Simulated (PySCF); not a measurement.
# CF3OCF3: NMR shifts in gas and solvents

Aim: compute the NMR shifts of CF3OCF3 (`FC(F)(F)OC(F)(F)F`), and see what a dielectric continuum does where one was used.

The runs use PySCF 2.14.0, with density-fitted response routines of our own; the level of theory stands in each step. All values are computed, except where a source is named. Atoms are numbered from 0 throughout.

**The experiment to reproduce.**

From G. Saielli, R. Bini, A. Bagno, Computational 19F NMR. 2. Organic compounds, RSC Adv. 2014, ESI (exp. from Berger-Braun-Kalinowski 1994 and Everett 1995): 19F shift of F0, F2, F3, F6, F7, F8 against CFCl3 (phase not stated) -62 ppm.

The runs below are set against these values where they give the same quantity.

**1. The starting structure**

9 atoms, charge 0, multiplicity 1; geometry from: GFN2-xTB. The atoms were then displaced at random by about 0.01 Å, so the start is not that level's minimum.

Bonds of the start (Å): F0–C1 1.31, C1–F2 1.30, C1–F3 1.33, C1–O4 1.36, O4–C5 1.36, C5–F6 1.32, C5–F7 1.32, C5–F8 1.32.

**2. Geometry optimisation at PBE0-D3(BJ)/def2-TZVP**

The job: settings as JSON, then the geometry in Å.

```
{"job": {"xc": "PBE0", "basis": "def2-TZVP", "d3": "d3bj", "grid": 2, "shake": 0.01, "kind": "geom"}, "charge": 0, "multiplicity": 1}
F      1.289340     0.723980    -0.893930
C      1.111280     0.195870     0.296770
F      2.195890    -0.462010     0.588410
F      1.016190     1.192140     1.168540
O      0.074200    -0.679780     0.340010
C     -1.103220    -0.323680    -0.238710
F     -1.050790    -0.469340    -1.554600
F     -1.438100     0.929170     0.011540
F     -2.036970    -1.123500     0.248240
```

On the command line:

```bash
$ OMP_NUM_THREADS=1 python probes_run.py task.json out
```

One launch serves the whole session: the jobs run in the order shown.

The program printed:

```text
step   0  E = -750.12810270  max force = 0.017615
step   1  E = -750.12975379  max force = 0.011416
step   2  E = -750.13001341  max force = 0.003496
step   3  E = -750.13013313  max force = 0.000866
step   4  E = -750.13014061  max force = 0.000599
step   5  E = -750.13014247  max force = 0.000220
optimisation converged
```

It took 2.7 min on 1 thread of Arm Neoverse V2, shared host; peak memory 1.5 GiB.

Along the way:

```csv
step,energy from step 0 (eV),largest force component (eV/Å)
0,0.0000,0.9058
1,-0.0449,0.5870
2,-0.0520,0.1798
3,-0.0553,0.0445
4,-0.0555,0.0308
5,-0.0555,0.0113
```

Close pairs (by a distance rule), those that changed most:

```csv
bond,before (Å),after (Å),change (Å)
C1–F2,1.302,1.316,+0.015
C1–O4,1.358,1.371,+0.013
O4–C5,1.359,1.371,+0.012
F0–C1,1.315,1.325,+0.010
C5–F8,1.322,1.316,-0.006
C5–F7,1.321,1.325,+0.005
C1–F3,1.327,1.324,-0.003
C5–F6,1.325,1.324,-0.001
```

The final coordinates are the input of the step that follows.

```csv
at the end point,value
point group (found at 0.08 Å tolerance),C2
"rotational constants (GHz, main isotopes)","2.977, 1.196, 1.182"
dipole moment (D),0.02
```

**3. Nuclear shieldings: PBE0/pcSseg-2**

The job: settings as JSON, then the geometry in Å.

```
{"job": {"kind": "nmr", "xc": "PBE0", "basis": "pcSseg-2"}, "charge": 0, "multiplicity": 1}
F      1.153140     0.968826    -0.901616
C      0.994415     0.398932     0.284160
F      2.074050    -0.291221     0.585224
F      0.831511     1.354180     1.186314
O     -0.051357    -0.488054     0.299454
C     -1.244224    -0.155533    -0.289176
F     -1.185778    -0.282719    -1.606037
F     -1.615963     1.084968    -0.007331
F     -2.140150    -0.997879     0.180537
```

Method: GIAO PBE0/pcSseg-2 NMR shielding, non-relativistic, gas phase.

The program printed:

```text
coarse grid: 9776 points
cycle   1  E = -749.8217964311  dE =  1.999e+00  |g| = 1.391e+00  |ddm| = 2.133e+00
cycle   2  E = -749.5210164290  dE =  3.008e-01  |g| = 2.046e+00  |ddm| = 1.282e+00
cycle   3  E = -750.1255284763  dE = -6.045e-01  |g| = 8.760e-02  |ddm| = 7.724e-01
cycle   4  E = -750.1258905643  dE = -3.621e-04  |g| = 7.307e-02  |ddm| = 5.906e-02
cycle   5  E = -750.1266936897  dE = -8.031e-04  |g| = 7.082e-03  |ddm| = 2.881e-02
cycle   6  E = -750.1267000811  dE = -6.391e-06  |g| = 1.958e-03  |ddm| = 3.671e-03
final grid: 103248 points
cycle   7  E = -750.1167330928  dE = -1.258e-04  |g| = 6.827e-03  |ddm| = 3.102e-02
cycle   8  E = -750.1167283611  dE =  4.732e-06  |g| = 8.992e-03  |ddm| = 6.099e-03
cycle   9  E = -750.1167405673  dE = -1.221e-05  |g| = 3.100e-04  |ddm| = 3.290e-03
cycle  10  E = -750.1167405783  dE = -1.105e-08  |g| = 1.723e-04  |ddm| = 2.671e-04
cycle  11  E = -750.1167405830  dE = -4.715e-09  |g| = 6.733e-05  |ddm| = 1.097e-04
cycle  12  E = -750.1167405836  dE = -6.064e-10  |g| = 1.579e-05  |ddm| = 2.836e-05
converged SCF energy = -750.1167405836

GIAO shielding tensors (ppm)
atom      isotropic    diamagn.    paramagn.     s11        s22        s33       span
  0 F      246.408     469.475    -223.067    183.319    215.065    340.840    157.521
  1 C       53.836     239.763    -185.927     48.786     53.194     59.528     10.742
  2 F      242.427     466.535    -224.109    187.041    194.795    345.444    158.403
  3 F      237.622     468.013    -230.391    175.998    196.849    340.019    164.020
  4 O      145.227     394.731    -249.504    116.738    122.746    196.197     79.460
  5 C       53.810     239.532    -185.723     48.760     53.105     59.565     10.805
  6 F      237.456     468.330    -230.874    175.711    196.478    340.180    164.470
  7 F      246.401     468.982    -222.581    183.233    215.254    340.716    157.483
  8 F      242.323     465.861    -223.538    186.825    194.752    345.392    158.567
```

Wall time 43 s (1 thread of Arm Neoverse V2, shared host); peak memory 1.3 GiB.

The references, computed at this level on geometries of the same kind, shield at (ppm): 13C TMS 186.0, 19F CFCl3 174.3, 17O H2O 329.5. Their shielding less the atom's gives the shift. The references are single molecules in the gas phase, so shifts against H2O, NH3, PH3, H3PO4 or CFCl3 are not on the usual liquid scales and can be off by tens of ppm. Atoms listed in one row are averaged.

```csv
atoms,environment,σ (ppm),δ (ppm),measured
"C1, C5",CF3 carbon,53.8,132.2,–
"F0, F2, F3, F6, F7, F8",fluorine of an OCF3 group,242.1,-67.8,-62.0
O4,ether oxygen,145.2,184.3,–
```

Measured values: G. Saielli, R. Bini, A. Bagno, Computational 19F NMR. 2. Organic compounds, RSC Adv. 2014, ESI (exp. from Berger-Braun-Kalinowski 1994 and Everett 1995), against CFCl3.

The run also stored atomic charges by several schemes (e):

```csv
atoms,Mulliken,IAO,Hirshfeld,ESP fit
"F0, F2, F3, F6, F7, F8",-0.20,-0.26,-0.08,-0.16
"C1, C5",0.78,0.98,0.31,0.63
O4,-0.32,-0.37,-0.15,-0.32
```

Mayer bond orders: F0–C1 1.07, C1–F2 1.10, C1–F3 1.08, C1–O4 1.05, O4–C5 1.05, C5–F6 1.08, C5–F7 1.07, C5–F8 1.10.

**4. Nuclear shieldings: KT3/pcSseg-2**

The job, as its differences from that of step 3:

```diff
@@ -1,2 +1,2 @@
-{"job": {"kind": "nmr", "xc": "PBE0", "basis": "pcSseg-2"}, "charge": 0, "multiplicity": 1}
+{"job": {"kind": "nmr", "xc": "KT3", "basis": "pcSseg-2", "pop": false}, "charge": 0, "multiplicity": 1}
 F      1.153140     0.968826    -0.901616
```

Level: GIAO KT3/pcSseg-2 NMR shielding, non-relativistic, gas phase.

The program printed:

```text
coarse grid: 9776 points
cycle   1  E = -759.5833863932  dE =  1.979e+00  |g| = 1.683e+00  |ddm| = 2.096e+00
cycle   2  E = -758.6373835248  dE =  9.460e-01  |g| = 3.045e+00  |ddm| = 1.809e+00
cycle   3  E = -759.9946565432  dE = -1.357e+00  |g| = 1.949e-01  |ddm| = 1.266e+00
cycle   4  E = -759.9975035945  dE = -2.847e-03  |g| = 1.548e-01  |ddm| = 1.638e-01
cycle   5  E = -760.0014057095  dE = -3.902e-03  |g| = 2.574e-02  |ddm| = 6.993e-02
cycle   6  E = -760.0015188580  dE = -1.131e-04  |g| = 5.721e-03  |ddm| = 1.657e-02
cycle   7  E = -760.0015216710  dE = -2.813e-06  |g| = 3.559e-03  |ddm| = 3.461e-03
cycle   8  E = -760.0015235902  dE = -1.919e-06  |g| = 4.910e-04  |ddm| = 1.707e-03
final grid: 103248 points
cycle   9  E = -759.9922040275  dE = -5.620e-04  |g| = 4.857e-02  |ddm| = 1.095e-01
cycle  10  E = -759.9914016911  dE =  8.023e-04  |g| = 8.704e-02  |ddm| = 4.919e-02
cycle  11  E = -759.9925176597  dE = -1.116e-03  |g| = 6.413e-03  |ddm| = 3.482e-02
cycle  12  E = -759.9925247743  dE = -7.115e-06  |g| = 1.512e-03  |ddm| = 3.600e-03
cycle  13  E = -759.9925250812  dE = -3.069e-07  |g| = 5.467e-04  |ddm| = 8.249e-04
cycle  14  E = -759.9925251311  dE = -4.991e-08  |g| = 1.217e-04  |ddm| = 3.252e-04
cycle  15  E = -759.9925251333  dE = -2.148e-09  |g| = 3.518e-05  |ddm| = 6.349e-05
cycle  16  E = -759.9925251334  dE = -1.880e-10  |g| = 3.544e-06  |ddm| = 1.574e-05
converged SCF energy = -759.9925251334

GIAO shielding tensors (ppm)
atom      isotropic    diamagn.    paramagn.     s11        s22        s33       span
  0 F      237.730     471.427    -233.697    174.402    202.832    335.957    161.555
  1 C       52.785     241.064    -188.279     47.020     52.357     58.979     11.960
  2 F      234.837     468.304    -233.466    178.533    185.819    340.160    161.627
  3 F      229.342     469.922    -240.580    167.156    186.265    334.607    167.451
  4 O      139.249     395.175    -255.926    110.523    118.543    188.679     78.156
  5 C       52.760     240.849    -188.089     46.997     52.266     59.017     12.021
  6 F      229.179     470.259    -241.079    166.878    185.902    334.759    167.881
  7 F      237.716     470.884    -233.168    174.311    202.995    335.842    161.531
  8 F      234.731     467.587    -232.857    178.316    185.774    340.101    161.785
```

Wall time 52 s (1 thread of Arm Neoverse V2, shared host); peak memory 1.1 GiB.

This run: δ C1 130.5, F0 -88.4, O4 186.0 ppm (means over like atoms).

**5. Nuclear shieldings: wB97X-D/pcSseg-2**

The job, as its differences from that of step 4:

```diff
@@ -1,2 +1,2 @@
-{"job": {"kind": "nmr", "xc": "KT3", "basis": "pcSseg-2", "pop": false}, "charge": 0, "multiplicity": 1}
+{"job": {"kind": "nmr", "xc": "wB97X-D", "basis": "pcSseg-2", "pop": false}, "charge": 0, "multiplicity": 1}
 F      1.153140     0.968826    -0.901616
```

Level: GIAO wB97X-D/pcSseg-2 NMR shielding, non-relativistic, gas phase.

The program printed:

```text
coarse grid: 9776 points
cycle   1  E = -750.2535564552  dE =  2.125e+00  |g| = 1.520e+00  |ddm| = 2.111e+00
cycle   2  E = -750.2003295056  dE =  5.323e-02  |g| = 1.767e+00  |ddm| = 1.241e+00
cycle   3  E = -750.6333040135  dE = -4.330e-01  |g| = 8.772e-02  |ddm| = 6.272e-01
cycle   4  E = -750.6340988386  dE = -7.948e-04  |g| = 4.703e-02  |ddm| = 4.702e-02
cycle   5  E = -750.6344104310  dE = -3.116e-04  |g| = 1.227e-02  |ddm| = 2.239e-02
cycle   6  E = -750.6344340160  dE = -2.358e-05  |g| = 1.728e-03  |ddm| = 6.101e-03
cycle   7  E = -750.6344346562  dE = -6.403e-07  |g| = 7.200e-04  |ddm| = 1.501e-03
final grid: 103248 points
cycle   8  E = -750.6251532034  dE = -2.744e-04  |g| = 1.440e-02  |ddm| = 4.503e-02
cycle   9  E = -750.6251542839  dE = -1.080e-06  |g| = 1.407e-02  |ddm| = 8.937e-03
cycle  10  E = -750.6251778274  dE = -2.354e-05  |g| = 1.535e-03  |ddm| = 4.501e-03
cycle  11  E = -750.6251782101  dE = -3.827e-07  |g| = 3.603e-04  |ddm| = 8.318e-04
cycle  12  E = -750.6251782306  dE = -2.042e-08  |g| = 1.329e-04  |ddm| = 2.327e-04
cycle  13  E = -750.6251782333  dE = -2.728e-09  |g| = 1.903e-05  |ddm| = 6.366e-05
cycle  14  E = -750.6251782334  dE = -9.231e-11  |g| = 5.580e-06  |ddm| = 2.209e-05
converged SCF energy = -750.6251782334

GIAO shielding tensors (ppm)
atom      isotropic    diamagn.    paramagn.     s11        s22        s33       span
  0 F      249.047     469.146    -220.100    186.240    217.351    343.548    157.308
  1 C       53.886     239.560    -185.673     48.751     53.318     59.590     10.839
  2 F      245.795     466.117    -220.322    190.601    198.345    348.438    157.837
  3 F      240.454     467.660    -227.206    179.118    199.434    342.810    163.692
  4 O      146.658     394.083    -247.425    117.553    123.300    199.121     81.568
  5 C       53.860     239.338    -185.478     48.730     53.224     59.626     10.896
  6 F      240.301     467.991    -227.690    178.847    199.083    342.974    164.127
  7 F      249.042     468.746    -219.704    186.165    217.538    343.422    157.258
  8 F      245.688     465.474    -219.786    190.382    198.295    348.387    158.005
```

Wall time 53 s (1 thread of Arm Neoverse V2, shared host); peak memory 1.6 GiB.

Key values: δ C1 132.4, F0 -60.1, O4 181.6 ppm (means over like atoms).

**6. NMR shieldings: B97-2/pcSseg-2**

The job, as its differences from that of step 5:

```diff
@@ -1,2 +1,2 @@
-{"job": {"kind": "nmr", "xc": "wB97X-D", "basis": "pcSseg-2", "pop": false}, "charge": 0, "multiplicity": 1}
+{"job": {"kind": "nmr", "xc": "B97-2", "basis": "pcSseg-2", "pop": false}, "charge": 0, "multiplicity": 1}
 F      1.153140     0.968826    -0.901616
```

Method: GIAO B97-2/pcSseg-2 NMR shielding, non-relativistic, gas phase.

The program printed:

```text
coarse grid: 9776 points
cycle   1  E = -750.2920058908  dE =  1.987e+00  |g| = 1.457e+00  |ddm| = 2.132e+00
cycle   2  E = -749.9281799127  dE =  3.638e-01  |g| = 2.188e+00  |ddm| = 1.338e+00
cycle   3  E = -750.6188131615  dE = -6.906e-01  |g| = 9.562e-02  |ddm| = 8.242e-01
cycle   4  E = -750.6192212755  dE = -4.081e-04  |g| = 8.205e-02  |ddm| = 6.809e-02
cycle   5  E = -750.6202678481  dE = -1.047e-03  |g| = 4.752e-03  |ddm| = 3.214e-02
cycle   6  E = -750.6202697006  dE = -1.853e-06  |g| = 2.667e-03  |ddm| = 2.663e-03
final grid: 103248 points
cycle   7  E = -750.6013556419  dE = -1.324e-04  |g| = 1.376e-02  |ddm| = 4.072e-02
cycle   8  E = -750.6013304266  dE =  2.522e-05  |g| = 1.895e-02  |ddm| = 1.056e-02
cycle   9  E = -750.6013790120  dE = -4.859e-05  |g| = 1.430e-03  |ddm| = 6.733e-03
cycle  10  E = -750.6013793575  dE = -3.455e-07  |g| = 3.065e-04  |ddm| = 7.891e-04
cycle  11  E = -750.6013793676  dE = -1.010e-08  |g| = 1.542e-04  |ddm| = 1.637e-04
cycle  12  E = -750.6013793714  dE = -3.846e-09  |g| = 1.644e-05  |ddm| = 6.903e-05
cycle  13  E = -750.6013793714  dE = -3.274e-11  |g| = 7.522e-06  |ddm| = 9.259e-06
converged SCF energy = -750.6013793714

GIAO shielding tensors (ppm)
atom      isotropic    diamagn.    paramagn.     s11        s22        s33       span
  0 F      248.571     470.052    -221.482    185.983    216.419    343.311    157.328
  1 C       54.536     240.139    -185.604     49.539     53.901     60.168     10.628
  2 F      245.085     467.084    -221.999    190.021    197.624    347.610    157.588
  3 F      240.132     468.562    -228.430    178.946    199.022    342.430    163.484
  4 O      146.893     395.408    -248.515    117.990    124.475    198.214     80.223
  5 C       54.510     239.895    -185.385     49.515     53.813     60.203     10.688
  6 F      239.967     468.875    -228.908    178.659    198.655    342.585    163.926
  7 F      248.562     469.527    -220.965    185.896    216.595    343.194    157.298
  8 F      244.981     466.386    -221.405    189.806    197.579    347.558    157.752
```

Wall time 39 s (1 thread of Arm Neoverse V2, shared host); peak memory 1.4 GiB.

In short: δ C1 130.9, F0 -68.6, O4 180.8 ppm (means over like atoms).

**7. Nuclear shieldings: WP04/pcSseg-2 in chloroform**

The job, as its differences from that of step 6:

```diff
@@ -1,2 +1,2 @@
-{"job": {"kind": "nmr", "xc": "B97-2", "basis": "pcSseg-2", "pop": false}, "charge": 0, "multiplicity": 1}
+{"job": {"kind": "nmr", "xc": "WP04", "basis": "pcSseg-2", "pop": false, "solvent": "chloroform"}, "charge": 0, "multiplicity": 1}
 F      1.153140     0.968826    -0.901616
```

With the program's defaults for keys left out, this is: GIAO WP04/pcSseg-2 NMR shielding, non-relativistic, IEF-PCM chloroform.

The program printed:

```text
coarse grid: 9776 points
cycle   1  E = -763.3429949594  dE =  2.062e+00  |g| = 2.009e+00  |ddm| = 2.120e+00
cycle   2  E = -762.4102986040  dE =  9.327e-01  |g| = 3.258e+00  |ddm| = 1.862e+00
cycle   3  E = -763.9002715871  dE = -1.490e+00  |g| = 1.751e-01  |ddm| = 1.265e+00
cycle   4  E = -763.9032662346  dE = -2.995e-03  |g| = 1.256e-01  |ddm| = 1.353e-01
cycle   5  E = -763.9056601814  dE = -2.394e-03  |g| = 2.861e-02  |ddm| = 5.618e-02
cycle   6  E = -763.9057915176  dE = -1.313e-04  |g| = 4.302e-03  |ddm| = 1.372e-02
cycle   7  E = -763.9057933077  dE = -1.790e-06  |g| = 2.027e-03  |ddm| = 1.927e-03
final grid: 103248 points
cycle   8  E = -763.8826040304  dE = -1.857e-04  |g| = 7.493e-03  |ddm| = 3.885e-02
cycle   9  E = -763.8825933522  dE =  1.068e-05  |g| = 1.135e-02  |ddm| = 6.867e-03
cycle  10  E = -763.8826118732  dE = -1.852e-05  |g| = 5.320e-04  |ddm| = 4.222e-03
cycle  11  E = -763.8826118898  dE = -1.660e-08  |g| = 4.201e-04  |ddm| = 3.323e-04
cycle  12  E = -763.8826119120  dE = -2.224e-08  |g| = 8.667e-05  |ddm| = 1.572e-04
cycle  13  E = -763.8826119132  dE = -1.176e-09  |g| = 1.147e-05  |ddm| = 4.295e-05
cycle  14  E = -763.8826119132  dE = -1.842e-11  |g| = 6.324e-06  |ddm| = 6.841e-06
converged SCF energy = -763.8826119132

GIAO shielding tensors (ppm)
atom      isotropic    diamagn.    paramagn.     s11        s22        s33       span
  0 F      242.319     472.248    -229.929    174.398    203.231    349.330    174.933
  1 C       37.735     239.592    -201.857     32.940     36.565     43.700     10.759
  2 F      240.668     469.675    -229.007    180.749    188.350    352.905    172.157
  3 F      234.811     471.042    -236.231    168.605    187.648    348.180    179.575
  4 O      130.902     394.272    -263.370     99.027    105.349    188.331     89.305
  5 C       37.705     239.394    -201.689     32.916     36.465     43.735     10.819
  6 F      234.630     471.318    -236.688    168.294    187.275    348.322    180.029
  7 F      242.311     471.762    -229.451    174.305    203.386    349.242    174.938
  8 F      240.557     469.073    -228.516    180.533    188.291    352.848    172.315
```

It took 40 s on 1 thread of Arm Neoverse V2, shared host; peak memory 1.4 GiB.

This run: δ C1 137.4, F0 -60.3, O4 192.5 ppm (means over like atoms).

**8. NMR shieldings: wB97X-D/pcSseg-2 in chloroform**

The job, as its differences from that of step 7:

```diff
@@ -1,2 +1,2 @@
-{"job": {"kind": "nmr", "xc": "WP04", "basis": "pcSseg-2", "pop": false, "solvent": "chloroform"}, "charge": 0, "multiplicity": 1}
+{"job": {"kind": "nmr", "xc": "wB97X-D", "basis": "pcSseg-2", "pop": false, "solvent": "chloroform"}, "charge": 0, "multiplicity": 1}
 F      1.153140     0.968826    -0.901616
```

With the program's defaults for keys left out, this is: GIAO wB97X-D/pcSseg-2 NMR shielding, non-relativistic, IEF-PCM chloroform.

The program printed:

```text
coarse grid: 9776 points
cycle   1  E = -750.2580902312  dE =  2.120e+00  |g| = 1.512e+00  |ddm| = 2.111e+00
cycle   2  E = -750.2151619703  dE =  4.293e-02  |g| = 1.739e+00  |ddm| = 1.214e+00
cycle   3  E = -750.6343702054  dE = -4.192e-01  |g| = 8.409e-02  |ddm| = 6.089e-01
cycle   4  E = -750.6351192272  dE = -7.490e-04  |g| = 4.356e-02  |ddm| = 4.510e-02
cycle   5  E = -750.6353824597  dE = -2.632e-04  |g| = 1.254e-02  |ddm| = 2.123e-02
cycle   6  E = -750.6354070397  dE = -2.458e-05  |g| = 1.604e-03  |ddm| = 6.049e-03
cycle   7  E = -750.6354076519  dE = -6.122e-07  |g| = 5.574e-04  |ddm| = 1.484e-03
final grid: 103248 points
cycle   8  E = -750.6261081694  dE = -2.743e-04  |g| = 1.445e-02  |ddm| = 4.503e-02
cycle   9  E = -750.6261093708  dE = -1.201e-06  |g| = 1.412e-02  |ddm| = 8.989e-03
cycle  10  E = -750.6261331021  dE = -2.373e-05  |g| = 1.462e-03  |ddm| = 4.470e-03
cycle  11  E = -750.6261334515  dE = -3.494e-07  |g| = 3.527e-04  |ddm| = 8.009e-04
cycle  12  E = -750.6261334719  dE = -2.039e-08  |g| = 1.256e-04  |ddm| = 2.378e-04
cycle  13  E = -750.6261334744  dE = -2.480e-09  |g| = 2.050e-05  |ddm| = 6.382e-05
cycle  14  E = -750.6261334745  dE = -1.198e-10  |g| = 4.775e-06  |ddm| = 2.527e-05
converged SCF energy = -750.6261334745

GIAO shielding tensors (ppm)
atom      isotropic    diamagn.    paramagn.     s11        s22        s33       span
  0 F      249.359     469.246    -219.887    186.445    217.679    343.952    157.507
  1 C       53.888     239.381    -185.493     48.849     53.272     59.544     10.694
  2 F      246.422     466.281    -219.860    191.156    198.992    349.118    157.962
  3 F      241.061     467.812    -226.751    179.744    200.076    343.362    163.617
  4 O      146.552     394.161    -247.610    117.380    123.067    199.208     81.828
  5 C       53.862     239.167    -185.304     48.833     53.176     59.578     10.745
  6 F      240.911     468.145    -227.234    179.473    199.733    343.527    164.053
  7 F      249.364     468.849    -219.485    186.379    217.882    343.832    157.453
  8 F      246.314     465.644    -219.330    190.936    198.941    349.063    158.127
```

Run time: 52 s. Hardware: 1 thread of Arm Neoverse V2, shared host; peak memory 1.5 GiB.

Key values: δ C1 133.2, F0 -58.4, O4 188.6 ppm (means over like atoms).

**9. Comparing the runs: NMR shifts**

Shifts (ppm), means over like atoms, with basis size and wall time (the measured row can stand on another reference than the computed rows):

```csv
run,C1,F0,O4,functions,time
PBE0/pcSseg-2,132.2,-67.8,184.3,324,43 s
KT3/pcSseg-2,130.5,-88.4,186.0,324,52 s
wB97X-D/pcSseg-2,132.4,-60.1,181.6,324,53 s
B97-2/pcSseg-2,130.9,-68.6,180.8,324,39 s
WP04/pcSseg-2 in chloroform,137.4,-60.3,192.5,324,40 s
wB97X-D/pcSseg-2 in chloroform,133.2,-58.4,188.6,324,52 s
measured,–,-62.0,–,–,–
```

Measured: G. Saielli, R. Bini, A. Bagno, Computational 19F NMR. 2. Organic compounds, RSC Adv. 2014, ESI (exp. from Berger-Braun-Kalinowski 1994 and Everett 1995).

**10. What came out**

| quantity | value |
| --- | --- |
| point group | C2 |
| rotational constants (main isotopes) | 2.98, 1.20, 1.18 GHz |
| 13C shifts against TMS (PBE0/pcSseg-2, means over atoms taken as alike) | 132.2 ppm |
| 19F shifts against CFCl3 (PBE0/pcSseg-2, means over atoms taken as alike) | -67.8 ppm |
| 17O shifts against H2O (PBE0/pcSseg-2) | 184.3 ppm |
| measured, and computed on the same scale | F0 δ -62.0, -67.8 ppm |
| range of the shift of O4 (wB97X-D/pcSseg-2 runs) | 181.6 to 188.6 ppm |

**Reading.** Over 5 steps the energy fell by 0.056 eV; of the close pairs, C1–F2 changed most, 1.302 to 1.316 Å. At PBE0/pcSseg-2: The widest tensor belongs to F0, F2, F3, F6, F7, F8: span 160 ppm, with a paramagnetic part of -226 ppm. The one measured 19F shift is missed by -5.8 ppm (computed less measured, unscaled). Vibration, temperature and solvent are missing from the calculation, and it holds one conformer, so part of the miss against the measured shifts is not the functional's. At one level, wB97X-D/pcSseg-2: Across the 2 runs the shift of O4 moves most, between 181.6 (wB97X-D/pcSseg-2) and 188.6 ppm (wB97X-D/pcSseg-2 in chloroform). Most of that comes from the computed reference, not from the atom's own shielding.
